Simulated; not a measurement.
# An interface of SrTiO3 on Ge

The task, for Ge: strain SrTiO3 to the base's plane, then build the interface, and read its line-up and energy.

Computed with an electronic-structure code (DFT r2SCAN, scalar-relativistic, plane waves, PAW, unless a step's input says otherwise).

3 further runs of the same task are left out: 3 set aside as unsound or not needed.

**1. The system as given**

It takes space group Fd-3m (No. 227, cubic). The conventional cell has a = 5.675 Å, b = 5.675 Å, c = 5.675 Å, α = 90.00°, β = 90.00°, γ = 90.00°. Around Ge (site symmetry -43m) lie 4 Ge at 2.46 Å.

As a file:

```cif
data_structure
_symmetry_space_group_name_H-M 'P 1'
_symmetry_Int_Tables_number 1
_cell_length_a 4.0127
_cell_length_b 4.0127
_cell_length_c 4.0127
_cell_angle_alpha 60.000
_cell_angle_beta 60.000
_cell_angle_gamma 60.000
_cell_volume 45.69
loop_
_atom_site_label
_atom_site_type_symbol
_atom_site_fract_x
_atom_site_fract_y
_atom_site_fract_z
_atom_site_occupancy
Ge1 Ge 0.00000 0.00000 0.00000 1
Ge2 Ge 0.25000 0.25000 0.25000 1
```

It goes back to an entry of the Materials Project.

It is the result of an earlier relaxation at this level (volume 22.84 Å³/atom; gap on the mesh: 0.36 eV).

**2. Band edges and mean potential of the bulk**

Input file input.yaml:

```yaml
crystal:
  lattice:
    - [0.0, 2.83742711, 2.83742711]
    - [2.83742711, 0.0, 2.83742711]
    - [2.83742711, 2.83742711, 0.0]
  atoms:
    - { symbol: Ge, position: [0.0, 0.0, 0.0] }
    - { symbol: Ge, position: [0.25, 0.25, 0.25] }
basis:
  ecutwfc: 500
kpoints:
  mp_grid: { grid: [12, 12, 12] }
  band_path: { path: [VBM, CBM], npoints: 2 }
hamiltonian:
  xc: r2scan
scf:
  occupations: { method: gaussian, width: 0.02 }
output:
  forces: true
  stress: true
  eigenvalues: true
```

The run is started by

```
$ dft run input.yaml --threads 8 --pin off --max-ram 20480MiB --backend cpu --events-out ev --progress --plain --runs-dir out
```

Standard output, cut to the lines that bear on the results:

```text
[...]
SCF converged after 6 iterations
Free energy (F): -8605.813483 eV
[...]
E sigma→0 (E₀):  -8605.813483 eV
Fermi energy:    8.436478 eV
[...]
--- Forces (eV/Å), atoms counted from 1 ---
  atom   1  Ge     0.00000000    -0.00000000    -0.00000000
  atom   2  Ge     0.00000000    -0.00000000     0.00000000
[...]
--- Stress (GPa, compression-positive) ---
        0.008830      -0.000000      -0.000000
        0.000000       0.008830       0.000000
       -0.000000       0.000000       0.008830
  P = ⅓ Tr σ = 0.0088 GPa (0.088 kbar)
--- Band table (eV; the first three rows and the last of 72) ---
  k-point 0: bands = ["-17.1456", "-17.1456", "-17.1456", "-17.1068", "-17.1068", "-16.8916", "-16.8916", "-16.8916", "-16.8735", "-16.8735", "-4.9706", "8.2582", "8.2582", "8.2582", "8.6135", "10.9808", "10.9808", "10.9808"]
[...]
```

It took 2.5 s on 8 threads of Intel Xeon Platinum 8488C (Sapphire Rapids), shared host; peak memory 0.56 GiB.

It gives the reference energy and the valence top over the mean potential, needed to line up the bands later. Its energy with the smearing taken to zero: -4302.9067 eV/atom.

**3. The film's bulk on the base's lattice**

The (100) plane of SrTiO3 is fitted to the (100) plane of Ge, a strain of +2.7 % along x and +2.7 % along y; the third vector and the atoms relax.

Input file input.yaml:

```yaml
crystal:
  lattice:
    - [4.0127279012, 0.0, 0.0]
    - [0.0, 4.0127279012, 0.0]
    - [0.0, 0.0, 3.7843728174]
  atoms:
    - { symbol: Sr, position: [0.0, 0.0, 0.0] }
    - { symbol: Ti, position: [0.5, 0.5, 0.5] }
    - { symbol: O, position: [0.0, 0.5, 0.5] }
    - { symbol: O, position: [0.5, 0.0, 0.5] }
    - { symbol: O, position: [0.5, 0.5, 0.0] }
basis:
  ecutwfc: 500
kpoints:
  mp_grid: { grid: [9, 9, 9] }
hamiltonian:
  xc: r2scan
scf:
  occupations: { method: gaussian, width: 0.02 }
output:
  forces: true
  stress: true
  eigenvalues: true
relax:
  adjacent_minimum: "off"
  f_tol: 0.01
  max_steps: 50
  cell: { fix: [a, b, gamma], stress_tol: 0.1 }
```

The run is started by

```
$ dft run input.yaml --threads 8 --pin off --max-ram 20480MiB --backend cpu --events-out ev --progress --plain --runs-dir out
```

Standard output:

```text
Warning: RAYON_NUM_THREADS=8 ignored (pool sized by the plan → 8); use --threads N
Engine: dft, x86_64-unknown-linux-gnu
Pseudopotentials: kind: paw
Pseudopotential: Sr, paw, valence charge 10, recommended cutoff 500 eV (meta_gga), Sr.paw
Pseudopotential: Ti, paw, valence charge 12, recommended cutoff 500 eV (meta_gga), Ti.paw
Pseudopotential: O, paw, valence charge 6, recommended cutoff 500 eV (meta_gga), O.paw
Functional definition: r2SCAN
  parameter k0 = 0.174
  parameter k1 = 0.065
  parameter a1 = 4.9479
  exchange = r2scan_x(k0 = k0, k1 = k1, a1 = a1)
  correlation = r2scan_c
Crystal: 5 atoms, lattice volume = 60.936 Å³
Basis set: ecut = 500 eV, 1557 PW (Γ), exchange–correlation on 120×120×120 points (64 copies of the dense FFT grid, shifted against one another)
Bands: 25, of which v1, the nominal top of the filled ones, is band 20 counted from 1 (19 counted from 0)
Symmetry: 16 space group operations
Space group: P4/mmm (ITA 123), of the structure as read, at distance tolerance 3.9e-5 Å
k-points: 75 of 729
Non-local potential: Sr, projectors of the file, l = 0: 3, l = 1: 2, l = 2: 2
Non-local potential: Ti, projectors of the file, l = 0: 3, l = 1: 2, l = 2: 3, l = 3: 1
Non-local potential: O, projectors of the file, l = 0: 2, l = 1: 2, l = 2: 1
PAW form: soft (Blöchl's): semilocal exchange-correlation on the pseudo side does not see the compensation charge
PAW frozen core: Sr, regenerated for the run's functional (the file was generated under x = pbe(κ = 0.804, μ = 0.2195149727645171), c = pbe(β = 0.06672455060314922))
PAW frozen core: Ti, regenerated for the run's functional (the file was generated under x = pbe(κ = 0.804, μ = 0.2195149727645171), c = pbe(β = 0.06672455060314922))
PAW frozen core: O, regenerated for the run's functional (the file was generated under x = pbe(κ = 0.804, μ = 0.2195149727645171), c = pbe(β = 0.06672455060314922))
PAW one-centre angular grid: Sr, 302 points (default); XC on 160 Gauss nodes
PAW one-centre angular grid: Ti, 590 points (default); XC on 160 Gauss nodes
PAW one-centre angular grid: O, 302 points (default); XC on 160 Gauss nodes
Initial density: superposition of atomic densities (neutral atoms: chi_scale 0, normalization atom), corrected by the library's trained network
Initial wavefunctions: pseudopotential atomic-orbital guess
Functional: x = r2scan, c = r2scan; τ floored in thin density (d = 2e-4 eV/Å³)
SCF iter   1: F=—  HF=-7774.508109 eV  |F-HF|=—  |Δ(HF+E_count)|=         —  Δρ=2.04e-2  dr2=3.11e-1  dr2_τ=2.44e-1  ethr=1.77e-3  ⟨swp⟩=7.5  Hψ=10187  notcnv=0
preconditioner: auto → Resta (q_TF=auto, 2.543 Å⁻¹)  ε∞=4.9  [insulator: Δε(μ)=2.686 eV  Ē_g=13.223 eV  σ=0.020 eV  W_gap=1.00  n_scr=18 (ndim 8)  ℏωp=26.1 eV  f_vac=0.000  D(μ)=0.00/eV (n_scr^D=0)  ε∞_Penn≈4.9]
SCF iter   2: F=—  HF=-7774.607112 eV  |F-HF|=—  |Δ(HF+E_count)|=   9.90e-2  Δρ=9.43e-3  dr2=2.56e-2  dr2_τ=1.50e-2  ethr=7.77e-4  ⟨swp⟩=3.3  Hψ=4312  notcnv=0  defer=75
SCF iter   3: F=—  HF=-7774.604346 eV  |F-HF|=—  |Δ(HF+E_count)|=   2.77e-3  Δρ=3.48e-3  dr2=4.01e-3  dr2_τ=3.87e-4  ethr=6.40e-5  ⟨swp⟩=2.0  Hψ=3030  notcnv=0  defer=75
SCF iter   4: F=—  HF=-7774.604218 eV  |F-HF|=—  |Δ(HF+E_count)|=   1.28e-4  Δρ=1.21e-3  dr2=5.18e-4  dr2_τ=1.01e-4  ethr=1.00e-5  ⟨swp⟩=2.1  Hψ=2791  notcnv=0  defer=75
SCF iter   5: F=—  HF=-7774.604162 eV  |F-HF|=—  |Δ(HF+E_count)|=   5.66e-5  Δρ=2.39e-4  dr2=2.53e-5  dr2_τ=2.19e-6  ethr=1.30e-6  ⟨swp⟩=2.5  Hψ=2775  notcnv=0  defer=75
SCF iter   6: F=—  HF=-7774.604167 eV  |F-HF|=—  |Δ(HF+E_count)|=   4.94e-6  Δρ=6.98e-5  dr2=3.25e-6  dr2_τ=3.06e-7  ethr=6.31e-8  ⟨swp⟩=2.6  Hψ=3121  notcnv=0  defer=75
SCF iter   7: F=—  HF=-7774.604166 eV  |F-HF|=—  |Δ(HF+E_count)|=   3.10e-7  Δρ=3.39e-5  dr2=5.76e-7  dr2_τ=8.15e-8  ethr=8.12e-9  ⟨swp⟩=2.0  Hψ=2658  notcnv=0  defer=75
SCF iter   8: F=-7774.604166 eV  HF=-7774.604166 eV  |F-HF|=6.67e-8  |Δ(HF+E_count)|=   8.77e-8  Δρ=1.16e-5  dr2=9.34e-8  dr2_τ=5.66e-9  ethr=2.50e-10  ⟨swp⟩=9.4  Hψ=9453  notcnv=0
SCF 1 converged in 8 iterations: F = -7774.604166 eV  dr2 = 9.34e-8
relax step   1: F+E_penalty+E_count = -7774.60416613 eV  Δ(F+E_penalty+E_count) = +0.000e0 eV  max|allowed force component| = 2.374e-28 eV/Å  Δτ_max = 0.0000 Å  P = -2.948 GPa  Ω = 60.936 Å³  fix = [a, b, gamma]  reactions: a -7.762, b -7.762 GPa  (8 SCF iters, dr2 threshold 1.00e-7 eV, accepted)
Crystal: 5 atoms, lattice volume = 61.558 Å³
Initial density: handed on by an earlier stage of this run
Initial wavefunctions: those handed on with the density
iter 1 solved again at ethr=3.12e-6 eV; its pass at ethr=3.10e-3 eV (dr2=1.25e-3 eV) is discarded
SCF iter   1: F=—  HF=-7774.616545 eV  |F-HF|=—  |Δ(HF+E_count)|=         —  Δρ=1.79e-3  dr2=1.33e-3  dr2_τ=5.86e-3  ethr=3.12e-6  ⟨swp⟩=2.1  Hψ=11803  notcnv=0
preconditioner: auto → Resta (q_TF=auto, 2.539 Å⁻¹)  ε∞=5.2  [insulator: Δε(μ)=2.161 eV  Ē_g=12.710 eV  σ=0.020 eV  W_gap=1.00  n_scr=18 (ndim 8)  ℏωp=25.9 eV  f_vac=0.001  D(μ)=0.00/eV (n_scr^D=0)  ε∞_Penn≈5.2]
SCF iter   2: F=—  HF=-7774.621550 eV  |F-HF|=—  |Δ(HF+E_count)|=   5.00e-3  Δρ=8.65e-4  dr2=3.01e-4  dr2_τ=2.91e-5  ethr=3.12e-6  ⟨swp⟩=2.0  Hψ=3648  notcnv=0
SCF iter   3: F=—  HF=-7774.621532 eV  |F-HF|=—  |Δ(HF+E_count)|=   1.84e-5  Δρ=3.84e-4  dr2=8.80e-5  dr2_τ=7.36e-6  ethr=7.52e-7  ⟨swp⟩=2.8  Hψ=3408  notcnv=0
SCF iter   4: F=—  HF=-7774.621528 eV  |F-HF|=—  |Δ(HF+E_count)|=   3.27e-6  Δρ=1.55e-4  dr2=1.29e-5  dr2_τ=1.55e-6  ethr=2.20e-7  ⟨swp⟩=2.3  Hψ=2914  notcnv=0
SCF iter   5: F=—  HF=-7774.621529 eV  |F-HF|=—  |Δ(HF+E_count)|=   9.78e-7  Δρ=5.87e-5  dr2=1.75e-6  dr2_τ=2.06e-7  ethr=3.23e-8  ⟨swp⟩=2.2  Hψ=2758  notcnv=0
SCF iter   6: F=-7774.621529 eV  HF=-7774.621530 eV  |F-HF|=1.62e-7  |Δ(HF+E_count)|=   3.44e-7  Δρ=2.72e-5  dr2=3.53e-7  dr2_τ=4.69e-8  ethr=1.25e-9  ⟨swp⟩=6.4  Hψ=8564  notcnv=0
SCF 2 converged in 6 iterations: F = -7774.621529 eV  dr2 = 3.53e-7
relax step   2: F+E_penalty+E_count = -7774.62152947 eV  Δ(F+E_penalty+E_count) = -1.736e-2 eV  max|allowed force component| = 6.153e-30 eV/Å  Δτ_max = 0.0000 Å  P = -4.971 GPa  Ω = 61.558 Å³  energy of the carried Pulay correction = -2.810e-4 eV  fix = [a, b, gamma]  reactions: a -8.699, b -8.699 GPa  (6 SCF iters, dr2 threshold 5.00e-7 eV, accepted)
Crystal: 5 atoms, lattice volume = 61.926 Å³
Basis set: ecut = 500 eV, 1583 PW (Γ), exchange–correlation on 120×120×120 points (64 copies of the dense FFT grid, shifted against one another)
iter 1 solved again at ethr=1.24e-6 eV; its pass at ethr=3.10e-3 eV (dr2=4.94e-4 eV) is discarded
SCF iter   1: F=—  HF=-7774.622728 eV  |F-HF|=—  |Δ(HF+E_count)|=         —  Δρ=1.03e-3  dr2=4.46e-4  dr2_τ=1.98e-3  ethr=1.24e-6  ⟨swp⟩=3.0  Hψ=11182  notcnv=0
preconditioner: auto → Resta (q_TF=auto, 2.537 Å⁻¹)  ε∞=5.2  [insulator: Δε(μ)=2.159 eV  Ē_g=12.667 eV  σ=0.020 eV  W_gap=1.00  n_scr=18 (ndim 8)  ℏωp=25.8 eV  f_vac=0.001  D(μ)=0.00/eV (n_scr^D=0)  ε∞_Penn≈5.2]
SCF iter   2: F=—  HF=-7774.624427 eV  |F-HF|=—  |Δ(HF+E_count)|=   1.70e-3  Δρ=4.98e-4  dr2=1.03e-4  dr2_τ=9.96e-6  ethr=1.12e-6  ⟨swp⟩=2.0  Hψ=3631  notcnv=0
SCF iter   3: F=—  HF=-7774.624422 eV  |F-HF|=—  |Δ(HF+E_count)|=   5.28e-6  Δρ=2.27e-4  dr2=3.17e-5  dr2_τ=2.58e-6  ethr=2.58e-7  ⟨swp⟩=1.9  Hψ=3052  notcnv=0
SCF iter   4: F=—  HF=-7774.624421 eV  |F-HF|=—  |Δ(HF+E_count)|=   1.17e-6  Δρ=9.19e-5  dr2=4.55e-6  dr2_τ=5.51e-7  ethr=7.92e-8  ⟨swp⟩=2.4  Hψ=2919  notcnv=0
SCF iter   5: F=—  HF=-7774.624421 eV  |F-HF|=—  |Δ(HF+E_count)|=   3.40e-7  Δρ=3.49e-5  dr2=6.04e-7  dr2_τ=6.81e-8  ethr=1.14e-8  ⟨swp⟩=2.2  Hψ=2745  notcnv=0
SCF iter   6: F=-7774.624421 eV  HF=-7774.624421 eV  |F-HF|=6.51e-8  |Δ(HF+E_count)|=   1.28e-7  Δρ=1.61e-5  dr2=1.28e-7  dr2_τ=1.72e-8  ethr=1.25e-9  ⟨swp⟩=5.6  Hψ=7276  notcnv=0
SCF 3 converged in 6 iterations: F = -7774.624421 eV  dr2 = 1.28e-7
relax step   3: F+E_penalty+E_count = -7774.62442126 eV  Δ(F+E_penalty+E_count) = -2.892e-3 eV  max|allowed force component| = 1.053e-29 eV/Å  Δτ_max = 0.0000 Å  P = -6.090 GPa  Ω = 61.926 Å³  energy of the carried Pulay correction = -4.462e-4 eV  fix = [a, b, gamma]  reactions: a -9.234, b -9.234 GPa  (6 SCF iters, dr2 threshold 5.00e-7 eV, accepted)
Crystal: 5 atoms, lattice volume = 61.958 Å³
iter 1 solved again at ethr=1.04e-8 eV; its pass at ethr=3.10e-3 eV (dr2=4.16e-6 eV) is discarded
SCF iter   1: F=—  HF=-7774.624415 eV  |F-HF|=—  |Δ(HF+E_count)|=         —  Δρ=9.17e-5  dr2=3.77e-6  dr2_τ=1.45e-5  ethr=1.04e-8  ⟨swp⟩=3.2  Hψ=10836  notcnv=0
preconditioner: auto → Resta (q_TF=auto, 2.536 Å⁻¹)  ε∞=5.2  [insulator: Δε(μ)=2.167 eV  Ē_g=12.668 eV  σ=0.020 eV  W_gap=1.00  n_scr=18 (ndim 8)  ℏωp=25.8 eV  f_vac=0.000  D(μ)=0.00/eV (n_scr^D=0)  ε∞_Penn≈5.2]
SCF iter   2: F=—  HF=-7774.624427 eV  |F-HF|=—  |Δ(HF+E_count)|=   1.23e-5  Δρ=4.20e-5  dr2=8.56e-7  dr2_τ=8.88e-8  ethr=9.42e-9  ⟨swp⟩=2.0  Hψ=3259  notcnv=0
SCF iter   3: F=—  HF=-7774.624427 eV  |F-HF|=—  |Δ(HF+E_count)|=   3.84e-8  Δρ=2.09e-5  dr2=2.85e-7  dr2_τ=1.59e-8  ethr=2.14e-9  ⟨swp⟩=1.1  Hψ=1881  notcnv=0
SCF iter   4: F=-7774.624427 eV  HF=-7774.624427 eV  |F-HF|=2.55e-8  |Δ(HF+E_count)|=  2.73e-11  Δρ=9.59e-6  dr2=5.01e-8  dr2_τ=6.10e-9  ethr=2.45e-10  ⟨swp⟩=5.0  Hψ=6831  notcnv=0
SCF 4 converged in 4 iterations: F = -7774.624427 eV  dr2 = 5.01e-8
relax step   4: F+E_penalty+E_count = -7774.62442735 eV  Δ(F+E_penalty+E_count) = -6.092e-6 eV  max|allowed force component| = 5.128e-30 eV/Å  Δτ_max = 0.0000 Å  P = -6.184 GPa  Ω = 61.958 Å³  energy of the carried Pulay correction = -4.605e-4 eV  fix = [a, b, gamma]  reactions: a -9.279, b -9.279 GPa  (4 SCF iters, dr2 threshold 9.80e-8 eV, accepted)
Initial wavefunctions: pseudopotential atomic-orbital guess (no wavefunctions were taken with the density)
iter 1 solved again at ethr=2.75e-7 eV; its pass at ethr=3.10e-3 eV (dr2=1.10e-4 eV) is discarded
SCF iter   1: F=—  HF=-7774.624806 eV  |F-HF|=—  |Δ(HF+E_count)|=         —  Δρ=1.45e-4  dr2=3.93e-7  dr2_τ=9.85e-7  ethr=2.75e-7  ⟨swp⟩=4.0  Hψ=15430  notcnv=0
preconditioner: auto → Resta (q_TF=auto, 2.536 Å⁻¹)  ε∞=5.2  [insulator: Δε(μ)=2.168 eV  Ē_g=12.669 eV  σ=0.020 eV  W_gap=1.00  n_scr=18 (ndim 8)  ℏωp=25.8 eV  f_vac=0.000  D(μ)=0.00/eV (n_scr^D=0)  ε∞_Penn≈5.2]
SCF iter   2: F=—  HF=-7774.624853 eV  |F-HF|=—  |Δ(HF+E_count)|=   4.71e-5  Δρ=7.39e-5  dr2=1.11e-7  dr2_τ=1.76e-6  ethr=9.83e-10  ⟨swp⟩=2.4  Hψ=3254  notcnv=0
SCF iter   3: F=—  HF=-7774.624865 eV  |F-HF|=—  |Δ(HF+E_count)|=   1.20e-5  Δρ=5.04e-6  dr2=7.54e-9  dr2_τ=4.47e-9  ethr=2.77e-10  ⟨swp⟩=2.0  Hψ=3239  notcnv=0
SCF iter   4: F=—  HF=-7774.624865 eV  |F-HF|=—  |Δ(HF+E_count)|=   1.96e-8  Δρ=1.48e-6  dr2=1.10e-9  dr2_τ=2.49e-10  ethr=1.89e-11  ⟨swp⟩=2.0  Hψ=3008  notcnv=0
SCF iter   5: F=—  HF=-7774.624865 eV  |F-HF|=—  |Δ(HF+E_count)|=  3.86e-10  Δρ=7.86e-7  dr2=4.08e-10  dr2_τ=8.16e-11  ethr=1.00e-12  ⟨swp⟩=5.7  Hψ=7692  notcnv=0
SCF iter   6: F=-7774.624865 eV  HF=-7774.624865 eV  |F-HF|=2.27e-11  |Δ(HF+E_count)|=  2.25e-10  Δρ=2.59e-7  dr2=4.41e-11  dr2_τ=5.05e-12  ethr=1.00e-12  ⟨swp⟩=5.0  Hψ=6960  notcnv=0
SCF 5 converged in 6 iterations: F = -7774.624865 eV  dr2 = 4.41e-11
relax step   5: F+E_penalty+E_count = -7774.62486540 eV  Δ(F+E_penalty+E_count) = -4.381e-4 eV  max|allowed force component| = 8.500e-30 eV/Å  Δτ_max = 0.0000 Å  P = -6.189 GPa  Ω = 61.958 Å³  fix = [a, b, gamma]  reactions: a -9.283, b -9.283 GPa  stress off target by 7.12e-4 GPa on what of the cell is left free  SCF on the basis re-selected at this cell (its energy is not comparable with the rows above)  (6 SCF iters)
basis re-selected at this cell: Δ(F+E_penalty+E_count) = -4.381e-4 eV, ΔP = -0.005 GPa vs the last step (what re-selecting the basis moved, of the pressure what is left beyond the Pulay correction that the steps carried, after the strain that the cell walked since its last selection, with what the two solves' SCF thresholds leave and, on support functions, any second-order correction that the steps lacked; it is no measure of the basis error at this ecutwfc). This SCF's stress stands 7.12e-4 GPa from its target on what of the cell is left free (relax.cell.stress_tol is 1.00e-1 GPa) and its largest allowed force component is 8.50e-30 eV/Å (relax.f_tol is 1.00e-2 eV/Å): within both
SCF converged after 6 iterations
Free energy (F): -7774.624865 eV
Harris-Foulkes:  -7774.624865 eV  (|F-HF|=2.27e-11)
Internal energy: -7774.624865 eV  (E = F + TS)
E sigma→0 (E₀):  -7774.624865 eV
Fermi energy:    10.165508 eV
--- Per-component energies (eV) ---
  E_band       = -263.433161
  E_kinetic    = 1047.435957
  E_local      = -2434.062324  (includes V_loc(G=0)·N_el)
  E_nonlocal   = 344.119809
  E_hartree    = 849.766199
  E_xc         = -480.452683
  E_vxc        = -632.812761  (∫ρ·V_xc dr)
  E_paw        = -4248.743206  (= ΣΔE_a)
  E_vpaw       = -326.830900  (= ΣTr[D̂ρ^β])
  E_aug_tail   = 0.003192  (compensation charges beyond the density's cutoff)
  E_vtau       = 39.181625  (kinetic-family band-sum trace: ∫τ·v_τ [+ j·A + Jᵃ·Aᵃ] dr)
  E_ewald      = -2852.196494
  E_core_change = -0.495316  (= ΣΔE_core)
  E_smearing   = -0.000000  (= −TS)
  E_closure    = 0.000000  (closes the sum)
  Σ components = -7774.624865   (vs F -7774.624865, Δ=0.00e0)
--- Forces (eV/Å), atoms counted from 1 ---
  atom   1  Sr     0.00000000     0.00000000     0.00000000
  atom   2  Ti     0.00000000    -0.00000000     0.00000000
  atom   3  O     -0.00000000    -0.00000000     0.00000000
  atom   4  O     -0.00000000    -0.00000000     0.00000000
  atom   5  O     -0.00000000     0.00000000     0.00000000
  max |Σ_I F_I| component: 4.83e-30 eV/Å
--- Stress (GPa, compression-positive) ---
       -9.283160       0.000000       0.000000
        0.000000      -9.283160       0.000000
        0.000000       0.000000      -0.000712
  P = ⅓ Tr σ = -6.1890 GPa (-61.890 kbar)
--- Band table (eV; the first three rows and the last of 75) ---
  k-point 0: bands = ["-49.7406", "-24.9207", "-24.8852", "-24.8852", "-24.7484", "-9.2101", "-8.3090", "-8.1373", "-6.1295", "-6.1295", "-6.0774", "6.1895", "6.1895", "6.3986", "7.9263", "7.9263", "8.0724", "8.7247", "8.7247", "8.7462", "11.2490", "11.3165", "11.3165", "13.3198", "13.6175"]
  k-point 1: bands = ["-49.7404", "-24.9369", "-24.8848", "-24.8848", "-24.7399", "-9.1692", "-8.3294", "-8.1324", "-6.1232", "-6.1232", "-6.0171", "6.1856", "6.1856", "6.1872", "7.7532", "7.7532", "7.9593", "8.3748", "8.6429", "8.6429", "11.2682", "11.6075", "11.6075", "13.3210", "13.9932"]
  k-point 2: bands = ["-49.7400", "-24.9739", "-24.8837", "-24.8837", "-24.7222", "-9.1122", "-8.3148", "-8.1198", "-6.1074", "-6.1074", "-5.8771", "5.6269", "6.1836", "6.1836", "7.3463", "7.3463", "7.6765", "7.6943", "8.5090", "8.5090", "11.3177", "12.2439", "12.2439", "13.3239", "14.7364"]
  k-point 74: bands = ["-49.7373", "-25.0047", "-24.9315", "-24.9314", "-24.6981", "-8.0566", "-7.9413", "-7.9035", "-6.3411", "-6.2887", "-6.2522", "4.4440", "4.9284", "5.2198", "5.3126", "5.3542", "5.6903", "8.9810", "9.0489", "9.0816", "13.5153", "13.7480", "13.7519", "16.6414", "16.7716"]
--- Relaxed structure (4 steps of the walk, 4 accepted, 1 SCFs on fresh bases) ---
  F+E_penalty+E_count = -7774.62486540 eV   max|allowed force component| = 8.500e-30 eV/Å   (the final SCF, on the basis selected at the relaxed cell)
  cell:  # Å, volume = 61.9579 Å³
    - [4.0127279012, 4.86939853603212e-112, 2.258500850453189e-33]
    - [4.86939853603212e-112, 4.0127279012, -6.382719794759012e-34]
    - [2.1299747794944835e-33, -6.019493942049627e-34, 3.847841656044347]
  atoms:
    - { symbol: Sr, position: [-5.985942260868338e-34, 5.886951484170367e-36, 2.7411615233438366e-46] }
    - { symbol: Ti, position: [0.5, 0.5, 0.5] }
    - { symbol: O, position: [4.575886142602106e-34, 0.5, 0.5] }
    - { symbol: O, position: [0.5, -3.2996925515991765e-36, 0.5] }
    - { symbol: O, position: [0.5, 0.5, 1.9543255560194135e-47] }
```

Run time: 12 s. Hardware: 8 threads of Intel Xeon Platinum 8488C (Sapphire Rapids), shared host; peak memory 0.69 GiB.

Relaxation path:

| step | E - E(step 1) (eV/cell) | largest force component (eV/Å) | pressure (GPa) | volume (Å³) |
| --- | --- | --- | --- | --- |
| 1 | 0.0000 | 0.0000 | -2.95 | 60.94 |
| 2 | -0.0174 | 0.0000 | -4.97 | 61.56 |
| 3 | -0.0203 | 0.0000 | -6.09 | 61.93 |
| 4 | -0.0203 | 0.0000 | -6.18 | 61.96 |
| 5 | -0.0207 | 0.0000 | -6.19 | 61.96 |

Step 1 is the start. Step 5 repeats the geometry before it on a plane-wave basis chosen anew for that cell, so its energy need not be comparable with the rows above.

|  | before | after | change |
| --- | --- | --- | --- |
| a (Å) | 4.013 | 4.013 | 0.0 % |
| b (Å) | 4.013 | 4.013 | 0.0 % |
| c (Å) | 3.784 | 3.848 | +1.7 % |
| volume (Å³/atom) | 12.19 | 12.39 | +1.7 % |
| shortest distance (Å) | 1.892 | 1.924 | +1.7 % |
| space group (0.01 Å) | P4/mmm | P4/mmm | same |

Forces and stress were held to the start's 16 operations: a distortion of lower symmetry was not tested.

[end of part 1 of 4]
